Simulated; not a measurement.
**BN(110) (R3m bulk, slab 6 Å thick) with one adsorbed Cu per surface cell: simulated STM**

Aim: relax BN(110) (R3m bulk, slab 6 Å thick) with one adsorbed Cu per surface cell, then simulate its STM images at several biases, and see how charge moves on adsorption.

Computed with an electronic-structure code (DFT LDA, scalar-relativistic, plane waves, PAW, unless a step's input says otherwise).

## (1) The structure to begin with

It takes space group P1 (No. 1, triclinic). The conventional cell has a = 3.669 Å, b = 4.334 Å, c = 24.616 Å, α = 90.00°, β = 90.00°, γ = 113.19°. B (site symmetry 1) is surrounded by 2 N at 1.44 Å. N (site symmetry 1) is surrounded by 2 B at 1.44 Å. Around B (site symmetry 1) lie 3 N at 1.44 Å. N (site symmetry 1) has 3 B at 1.44 Å as nearest neighbours. Only part of the 13 independent sites is listed.

Coordinates:

```cif
data_structure
_symmetry_space_group_name_H-M 'P 1'
_symmetry_Int_Tables_number 1
_cell_length_a 3.6693
_cell_length_b 4.3340
_cell_length_c 24.6156
_cell_angle_alpha 90.000
_cell_angle_beta 90.000
_cell_angle_gamma 113.186
_cell_volume 359.84
loop_
_atom_site_label
_atom_site_type_symbol
_atom_site_fract_x
_atom_site_fract_y
_atom_site_fract_z
_atom_site_occupancy
B1 B 0.00099 0.50033 0.34531 1
N1 N 0.00171 0.16724 0.34531 1
B2 B 0.00099 0.00033 0.39614 1
N2 N 0.00171 0.66724 0.39614 1
B3 B 0.00099 0.50033 0.44696 1
N3 N 0.00171 0.16724 0.44696 1
B4 B 0.00099 0.00033 0.49779 1
N4 N 0.00171 0.66724 0.49779 1
B5 B 0.00099 0.50033 0.54861 1
N5 N 0.00171 0.16724 0.54861 1
B6 B 0.00099 0.00033 0.59944 1
N6 N 0.00171 0.66724 0.59944 1
Cu1 Cu 0.50135 0.83378 0.65469 1
```

Slab cut from the bulk at the bulk's listed lattice constants, lower half held.

## (2) Relaxing the atoms

File input.yaml:

```yaml
crystal:
  lattice:
    - [3.66929977, 0.0, 0.0]
    - [-1.70638085, 3.98395946, 0.0]
    - [0.0, 0.0, 24.6156088607]
  atoms:
    - { symbol: B, position: [0.0009864, 0.5003288, 0.3453093542] }
    - { symbol: "N", position: [0.0017146, 0.1672382, 0.3453093542] }
    - { symbol: B, position: [0.0009864, 0.0003288, 0.3961357132] }
    - { symbol: "N", position: [0.0017146, 0.6672382, 0.3961357132] }
    - { symbol: B, position: [0.0009864, 0.5003288, 0.4469620722] }
    - { symbol: "N", position: [0.0017146, 0.1672382, 0.4469620722] }
    - { symbol: B, position: [0.0009864, 0.0003288, 0.4977884311] }
    - { symbol: "N", position: [0.0017146, 0.6672382, 0.4977884311] }
    - { symbol: B, position: [0.0009864, 0.5003288, 0.5486147901] }
    - { symbol: "N", position: [0.0017146, 0.1672382, 0.5486147901] }
    - { symbol: B, position: [0.0009864, 0.0003288, 0.5994411491] }
    - { symbol: "N", position: [0.0017146, 0.6672382, 0.5994411491] }
    - { symbol: Cu, position: [0.5013505, 0.8337835, 0.6546906458], spin: 1.0 }
basis:
  ecutwfc: 420.0
  fft_grid_basis: typed
kpoints:
  mp_grid: { grid: [8, 7, 1] }
hamiltonian:
  xc: lda
  pseudopotentials: { kind: paw }
scf:
  occupations: { method: gaussian, width: 0.05 }
output:
  forces: true
  eigenvalues: true
  populations: true
efield:
  axis: 3
  dipole_correction: true
  ramp_width: 0.04
magnetization:
  spin_polarized: true
relax:
  adjacent_minimum: "off"
  f_tol: 0.04
  max_steps: 40
  constraints: [{ sites: [0, 1, 2, 3, 4, 5] }]
```

Started as:

```
$ dft run input.yaml --threads 2 --pin off --max-ram 4423MiB --backend cpu --events-out ev --progress --plain --runs-dir out
```

Log:

```text
Warning: RAYON_NUM_THREADS=2 ignored (pool sized by the plan → 2); use --threads N
Engine: dft, x86_64-unknown-linux-gnu
Pseudopotentials: kind: paw
Pseudopotential: B, paw, valence charge 3, recommended cutoff 420 eV (normal), B.paw
Pseudopotential: N, paw, valence charge 5, recommended cutoff 420 eV (normal), N.paw
Pseudopotential: Cu, paw, valence charge 19, recommended cutoff 420 eV (normal), Cu.paw
Functional definition: SPW92
  exchange = slater_x
  correlation = pw_c
Crystal: 13 atoms, lattice volume = 359.839 Å³
Basis set: ecut = 420 eV, 7063 PW (Γ)
Bands: 47, of which v1, the nominal top of the filled ones, is band 34 counted from 1 (33 counted from 0)
Symmetry: 1 space group operations
k-points: 29 of 56 (time reversal used)
Non-local potential: B, projectors of the file, l = 0: 2, l = 1: 2, l = 2: 1
Non-local potential: N, projectors of the file, l = 0: 2, l = 1: 2, l = 2: 1
Non-local potential: Cu, projectors of the file, l = 0: 3, l = 1: 2, l = 2: 3, l = 3: 1
PAW form: soft (Blöchl's): semilocal exchange-correlation on the pseudo side does not see the compensation charge
PAW frozen core: B, regenerated for the run's functional, and the local potential with it (the file was generated under x = pbe(κ = 0.804, μ = 0.2195149727645171), c = pbe(β = 0.06672455060314922))
PAW frozen core: N, regenerated for the run's functional, and the local potential with it (the file was generated under x = pbe(κ = 0.804, μ = 0.2195149727645171), c = pbe(β = 0.06672455060314922))
PAW frozen core: Cu, regenerated for the run's functional, and the local potential with it (the file was generated under x = pbe(κ = 0.804, μ = 0.2195149727645171), c = pbe(β = 0.06672455060314922))
PAW one-centre angular grid: B, 110 points (default); XC on 64 Gauss nodes
PAW one-centre angular grid: N, 110 points (default); XC on 64 Gauss nodes
PAW one-centre angular grid: Cu, 590 points (default); XC on 64 Gauss nodes
Initial density: superposition of atomic densities (neutral atoms: chi_scale 0, normalization atom)
Starting moments: Σ|m| = 1 μB on 1 of 13 sites
Initial wavefunctions: pseudopotential atomic-orbital guess
Functional: x = slater, c = lda
SCF iter   1: F=—  HF=-9720.806247 eV  |F-HF|=—  |Δ(HF+E_count)|=         —  Δρ=1.64e-1 (↑7.18e-2 ↓1.64e-1)  dr2=3.41e2  dr2_m=9.21e0  M=3.043 μB ∫|m|=3.241 μB  β_m=1.00  ethr=3.10e-3  p=0.000 e·Å  D=1.25e-6 V/Å  ΔV_dip=-0.00 eV  dr2_dipole=9.15e1  V_vac-E_F(+/−)=5.38/5.38 eV  ⟨swp⟩=7.8  Hψ=13298  notcnv=0  defer=51
efield: sawtooth ramp at fractional position 0.9800 (placed from the atoms, in the widest stretch of the axis that holds none; the zero of the levels goes with the place), width 0.0400; the density the first Hamiltonian is built on has a dipole p = 0.000 e·Å; the dipole correction subtracts the counter field D = 1.25e-6 V/Å, which shifts the + side's vacuum level by -0.00 eV against the − side's; the planar-averaged density in the ramp window peaks in size at 3.3e-6 e/Å³
preconditioner: auto → LDOS  [metal: Δε(μ)=0.017 eV  Ē_g=12.988 eV  σ=0.050 eV  W_gap=0.19  n_scr=66 (ndim 8)  ℏωp=14.7 eV  f_vac=0.567  D(μ)=7.16/eV (n_scr^D=38)]
spin=Collinear: LDOS preconditioning applied to the charge; magnetization (m = ρ↑ − ρ↓) channel mixes plain (no charge-response kernel on spin).
SCF iter   2: F=—  HF=-9715.627978 eV  |F-HF|=—  |Δ(HF+E_count)|=    5.18e0  Δρ=9.01e-2 (↑9.01e-2 ↓8.31e-2)  dr2=2.53e2  dr2_m=1.72e1  M=0.262 μB ∫|m|=0.401 μB  β_m=0.30  ethr=3.10e-3  p=0.780 e·Å  D=3.92e-1 V/Å  ΔV_dip=-9.65 eV  dr2_dipole=8.56e1  V_vac-E_F(+/−)=3.20/12.85 eV  ⟨swp⟩=4.8  Hψ=7275  notcnv=0  defer=431  κ⁻¹=1.0e0(r=1)
SCF iter   3: F=—  HF=-9706.795477 eV  |F-HF|=—  |Δ(HF+E_count)|=    8.83e0  Δρ=6.42e-2 (↑4.71e-2 ↓6.42e-2)  dr2=1.78e1  dr2_m=8.25e0  M=0.379 μB ∫|m|=0.405 μB  β_m=0.30  ethr=3.10e-3  p=0.276 e·Å  D=1.39e-1 V/Å  ΔV_dip=-3.42 eV  dr2_dipole=3.02e-2  V_vac-E_F(+/−)=5.85/9.27 eV  ⟨swp⟩=3.5  Hψ=6125  notcnv=0  defer=358  κ⁻¹=3.5e-2(r=2)
[... 37 lines left out ...]
Spin contamination: 0.0000 ħ² per cell (⟨S²⟩ above its minimum at these occupations)
Per-site moments (μB) at R_I (Å): [(-0.001001755176466563, 0.5959276436796769), (0.0004960459847023631, 0.5959276436796769), (-3.328315762727408e-5, 0.5959276436796769), (3.040829038850045e-5, 0.5959276436796769), (-2.9006048112319575e-5, 0.5941243448725244), (5.73959629418167e-5, 0.5906946537729327), (4.2610261801097755e-6, 0.5906946537729327), (4.856132003331994e-6, 0.5941243448725244), (-1.4846074275775461e-6, 0.5904593773095334), (7.178345663195136e-6, 0.5904593773095334), (-2.3714133874770128e-6, 0.5716832811005583), (7.2172757657731e-6, 0.5716832811005583), (-5.342260138661809e-6, 0.7637673337094999)]
Free energy (F): -9703.787552 eV
Harris-Foulkes:  -9703.787552 eV  (|F-HF|=4.25e-9)
Internal energy: -9703.785489 eV  (E = F + TS)
E sigma→0 (E₀):  -9703.786520 eV
Entropy (-TS):   -0.002063 eV (-0.159 meV/atom)
Fermi energy:    -0.812244 eV
Dipole field:    D = 0.036363 V/Å  (p = 0.072311 e·Å, saw-weighted, corrected)
Work function:   Φ+ = 4.3964 eV   Φ− = 5.2915 eV
Levels:          The Fermi level and band energies are counted from a zero that moves with the ramp; work functions are not
--- Per-component energies (eV) ---
  E_band       = -1131.029455
  E_kinetic    = 1382.808708
  E_local      = -55225.785760  (includes V_loc(G=0)·N_el)
  E_nonlocal   = 759.462766
  E_hartree    = 26672.174737
  E_xc         = -627.151571
  E_vxc        = -786.014629  (∫ρ·V_xc dr)
  E_paw        = -2746.614835  (= ΣΔE_a)
  E_vpaw       = -604.809960  (= ΣTr[D̂ρ^β])
  E_aug_tail   = 0.000744  (compensation charges beyond the density's cutoff)
  E_efield     = 0.001315  (sawtooth field / dipole correction)
  E_vefield    = -1.048284  (∫n·V_field dr)
  E_ewald      = 20080.113477
  E_core_change = 1.204930  (= ΣΔE_core)
  E_smearing   = -0.002063  (= −TS)
  E_closure    = -0.000000  (closes the sum)
  Σ components = -9703.787552   (vs F -9703.787552, Δ=0.00e0)
--- Forces (eV/Å), atoms counted from 1 ---
  atom   1  B      2.41214369    -5.91500088     3.69329157
  atom   2  N     -1.85190345     4.41675744    -0.66319739
  atom   3  B     -0.25635438     0.78920360    -1.32123853
  atom   4  N     -0.37853476     0.96488778    -1.51210662
  atom   5  B      0.23479844    -0.64228370    -0.22781586
  atom   6  N     -0.12374998     0.40494124     0.03711159
  atom   7  B     -0.01942031    -0.00847781    -0.00336750
  atom   8  N     -0.02908054    -0.01382705    -0.02082969
  atom   9  B      0.01762016    -0.00126013     0.03682651
  atom  10  N      0.03241520     0.02515340    -0.02891503
  atom  11  B      0.00600778    -0.01694646     0.00962642
  atom  12  N     -0.01431809     0.01571630     0.01238104
  atom  13  Cu    -0.02965550    -0.01888494    -0.01141155
  max |Σ_I F_I| component: 3.55e-4 eV/Å
--- Band table (eV; the first three rows and the last of 58) ---
[... 4 lines left out ...]
--- Relaxed structure (6 steps of the walk, 6 accepted, 0 SCFs on fresh bases) ---
  F+E_penalty+E_count = -9703.78755171 eV   max|allowed force component| = 3.683e-2 eV/Å
  atoms:
    - { symbol: B, position: [0.0009863999999999429, 0.5003288, 0.3453093541999999] }
    - { symbol: N, position: [0.0017145999999999828, 0.16723819999999998, 0.3453093541999999] }
    - { symbol: B, position: [0.0009864, 0.0003288, 0.39613571319999996] }
    - { symbol: N, position: [0.0017145999999998995, 0.6672382, 0.39613571319999996] }
    - { symbol: B, position: [0.0009863999999999429, 0.5003288, 0.44696207219999995] }
    - { symbol: N, position: [0.0017145999999999828, 0.16723819999999998, 0.44696207219999995] }
    - { symbol: B, position: [0.003740042620753481, 0.002017655401558837, 0.4972708455334674] }
    - { symbol: N, position: [-0.003710637801399852, 0.6672500041280257, 0.4973921084266536] }
    - { symbol: B, position: [-0.019316930868269966, 0.49411405167342853, 0.5479932836686695] }
    - { symbol: N, position: [0.003384966549064755, 0.1718818472127858, 0.5477572719137319] }
    - { symbol: B, position: [-0.04125760895430221, -0.024905108911252964, 0.5959394006265281] }
    - { symbol: N, position: [-0.03608178086602637, 0.6574453452041739, 0.5986559373601265] }
    - { symbol: Cu, position: [0.4527370245787743, 0.8119995071352974, 0.6328519881467822] }
--- Löwdin populations: 13 sites ---
  site symbol       q [e]    m [muB]
     0      B      2.5124    -0.0046
     1      N      5.3914     0.0012
     2      B      2.6385    -0.0001
     3      N      5.3155     0.0002
     4      B      2.6257    -0.0001
     5      N      5.3117     0.0001
     6      B      2.6356    -0.0000
     7      N      5.3130     0.0000
     8      B      2.6553    -0.0000
     9      N      5.3116     0.0000
    10      B      3.0274    -0.0000
    11      N      5.5234     0.0000
    12     Cu     18.2714    -0.0000
  spilling = 0.006972 (of n_electrons = 67.000000)
```

Wall time 8.3 min (2 threads of Intel Xeon Platinum 8488C (Sapphire Rapids), shared host); peak memory 1.1 GiB.

The steps of the relaxation:

| step | E - E(step 1) (eV/cell) | largest force component (eV/Å) |
| --- | --- | --- |
| 1 | 0.0000 | 3.0001 |
| 2 | -0.5182 | 1.6635 |
| 3 | -0.7884 | 0.4310 |
| 4 | -0.8374 | 0.1890 |
| 5 | -0.8415 | 0.0547 |
| 6 | -0.8425 | 0.0368 |

Step 1 is the start.

The cell repeats along c, and a dipole correction in the vacuum removes the field between the copies.

Atoms 1, 2, 3, 4, 5, 6, counted from 1, stay fixed.

This gives work function 4.40 eV (top face), 5.29 eV (bottom face); dipole along +c 0.072 e·Å per cell.

[end of part 1 of 3]
